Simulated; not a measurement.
**ZnCo: magnetic order and moments**

An exercise on one series of results from a longer session: the logs are not shown, and one member is left open.

Method: DFT PBE, scalar-relativistic, plane waves, PAW.

1 further run of the same task is left out (set aside as unsound or not needed).

## The system as given

Symmetry: P-6m2, No. 187, hexagonal system. The conventional cell has a = 2.607 Å, b = 2.607 Å, c = 4.172 Å, α = 90.00°, β = 90.00°, γ = 120.00°. Zn (site symmetry -6m2) is surrounded by 6 Co at 2.57 Å and 6 Zn at 2.61 Å. Around Co (site symmetry -6m2) lie 6 Zn at 2.57 Å and 6 Co at 2.61 Å.

Structure file:

```
Zn Co
1.0
     2.60722    0.00000    0.00000
    -1.30361    2.25792    0.00000
     0.00000    0.00000    4.17168
Zn Co
1 1
Direct
  0.66667 0.33333 0.00000
  0.00000 0.00000 0.50000
```

The structure comes from the Materials Project (structure only); it is used as listed.

## The base input

The input, input.yaml:

```yaml
crystal:
  lattice:
    - [2.6072238118, 0.0, 0.0]
    - [-1.3036119059, 2.2579220543, 0.0]
    - [0.0, 0.0, 4.171683]
  atoms:
    - { symbol: Zn, position: [0.66666667, 0.33333333, 0.0] }
    - { symbol: Co, position: [0.0, 0.0, 0.5], spin: 1.68 }
basis:
  ecutwfc: 420
kpoints:
  mp_grid: { grid: [18, 18, 10] }
hamiltonian:
  xc: pbe
scf:
  occupations: { method: gaussian, width: 0.1 }
output:
  forces: true
  stress: true
  eigenvalues: true
  populations: true
magnetization:
  spin_polarized: true
```


The first run:

The input, input.yaml:

```yaml
crystal:
  lattice:
    - [2.6072238118, 0.0, 0.0]
    - [-1.3036119059, 2.2579220543, 0.0]
    - [0.0, 0.0, 4.171683]
  atoms:
    - { symbol: Zn, position: [0.6666666667, 0.3333333333, 0.0] }
    - { symbol: Co, position: [0.0, 0.0, 0.5] }
basis:
  ecutwfc: 420
kpoints:
  mp_grid: { grid: [18, 18, 10] }
hamiltonian:
  xc: pbe
scf:
  occupations: { method: gaussian, width: 0.1 }
  lower_state_search: "off"
output:
  forces: true
  stress: true
  eigenvalues: true
```

The run is started by

```sh
$ dft run input.yaml --threads 1 --pin off --max-ram 2560MiB --backend cpu --events-out ev --progress --plain --runs-dir out
```

Among the steps run: Magnetic start: no spin polarisation; Start: ferromagnetic; Magnetic start: large parallel starting moments; Magnetic start: antiferromagnetic, doubled cell, propagation vector (0, 0, 1/2); Magnetic start: antiferromagnetic, doubled cell, propagation vector (0, 1/2, 0); Start: ferromagnetic, doubled cell; Magnetic start: antiferromagnetic, doubled cell, propagation vector (0, 1/2, 1/2); Magnetic start: small parallel starting moments.

One of the session's tables, all rows but one given; the rest of the session is left out.

It belongs to the step «The magnetic starts in order of energy». 

```
                                                            start  energy above the lowest (meV/atom)  pressure (GPa)
                                                    ferromagnetic                                0.00            -0.4
                                  large parallel starting moments                                0.00            -0.4
                                  small parallel starting moments                                0.00            -0.4
  antiferromagnetic, doubled cell, propagation vector (0, 0, 1/2)                                0.93            -0.3
antiferromagnetic, doubled cell, propagation vector (0, 1/2, 1/2)                                43.2            -2.2
  antiferromagnetic, doubled cell, propagation vector (0, 1/2, 0)                                   ?               ?
                                                          no spin                                51.5            -4.7
```

**Question.** Estimate the row for antiferromagnetic, doubled cell, propagation vector (0, 1/2, 0).

**Answer.** energy above the lowest (meV/atom): 45.7; pressure (GPa): -3.2. In the column «energy above the lowest (meV/atom)» it lies between antiferromagnetic, doubled cell, propagation vector (0, 1/2, 1/2) (43.2) and no spin (51.5).

Limits of these values: Where the doubled cell's mesh is not equivalent to the base mesh, its energy counts from a parallel run in the same cell.

Timing: 9 of the runs behind this (PBE single point; inputs of 2 to 4 atoms) took 6.7 s to 7.1 min of wall time each (median 33 s), on one thread of Intel Xeon at 2.6 GHz (Ice Lake). The hosts were shared with other jobs. The program was a development build.
